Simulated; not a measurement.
Runs of the program on CuO2. It takes space group Cmcm (No. 63, orthorhombic). Conventional cell: a = 2.825 Å, b = 10.421 Å, c = 4.343 Å, α = 90.00°, β = 90.00°, γ = 90.00°. Cu (site symmetry m2m) has 4 O at 1.86 to 1.90 Å as nearest neighbours. Around O (site symmetry m2m) lie 2 Cu at 1.90 Å. O (site symmetry m2m) has 2 Cu at 1.86 Å as nearest neighbours. The cell comes from a database or a generator and needn't be the stable form of this composition.

```csv
task,level,cell,cutoff (eV),points for each segment of the path,gap on the mesh (eV),pressure (GPa),relaxed volume (Å³/atom),largest force (eV/Å)
band structure,r2SCAN,as given,500,14,none,(b),-,0.56
band structure,LDA,as given,420,14,none,-14.9,-,0.79
relaxation of cell and atoms,LDA,relaxed,420,-,none,0.0,(a),-
relaxation of cell and atoms,r2SCAN,relaxed,500,-,none,0.0,9.68,-
```

Alike in all rows: potentials or basis built-in PAW; no spin polarisation; k mesh 10 × 10 × 6; smearing fermi-dirac 0.05 eV.

Question: Estimate the missing entries.

Answer: (a) 8.77; (b) -9.3.

Caveats: the run has no spin polarisation; semilocal functionals often make such compounds metallic where correlation or magnetic order opens a gap, which also shifts bond lengths; the PAW data sets come from PBE, with cores solved anew for the run's functional, which leaves a small shift of forces and pressure; the plane-wave basis is chosen anew once the cell has moved, so the energies of steps on either side of that aren't comparable (some runs); the volume moved by over 15 % (some runs).

A gap of «none» marks a metal or a gap under the smearing width.

Runs at the PBE level aren't shown here.

Wall times with 6 atoms in the input: LDA band structure, 27 s; r2SCAN band structure, 40 s; r2SCAN cell relaxation, 3.1 min; LDA cell relaxation, 3.8 min. They ran on 2 threads of Arm Neoverse V1. Launch command: `dft run input.yaml --threads 2 --pin off --max-ram 5632MiB --backend cpu --events-out ev --progress --plain --runs-dir out`. This isn't a like-for-like benchmark. The hosts were shared, so the times are rough. The program was a development build.
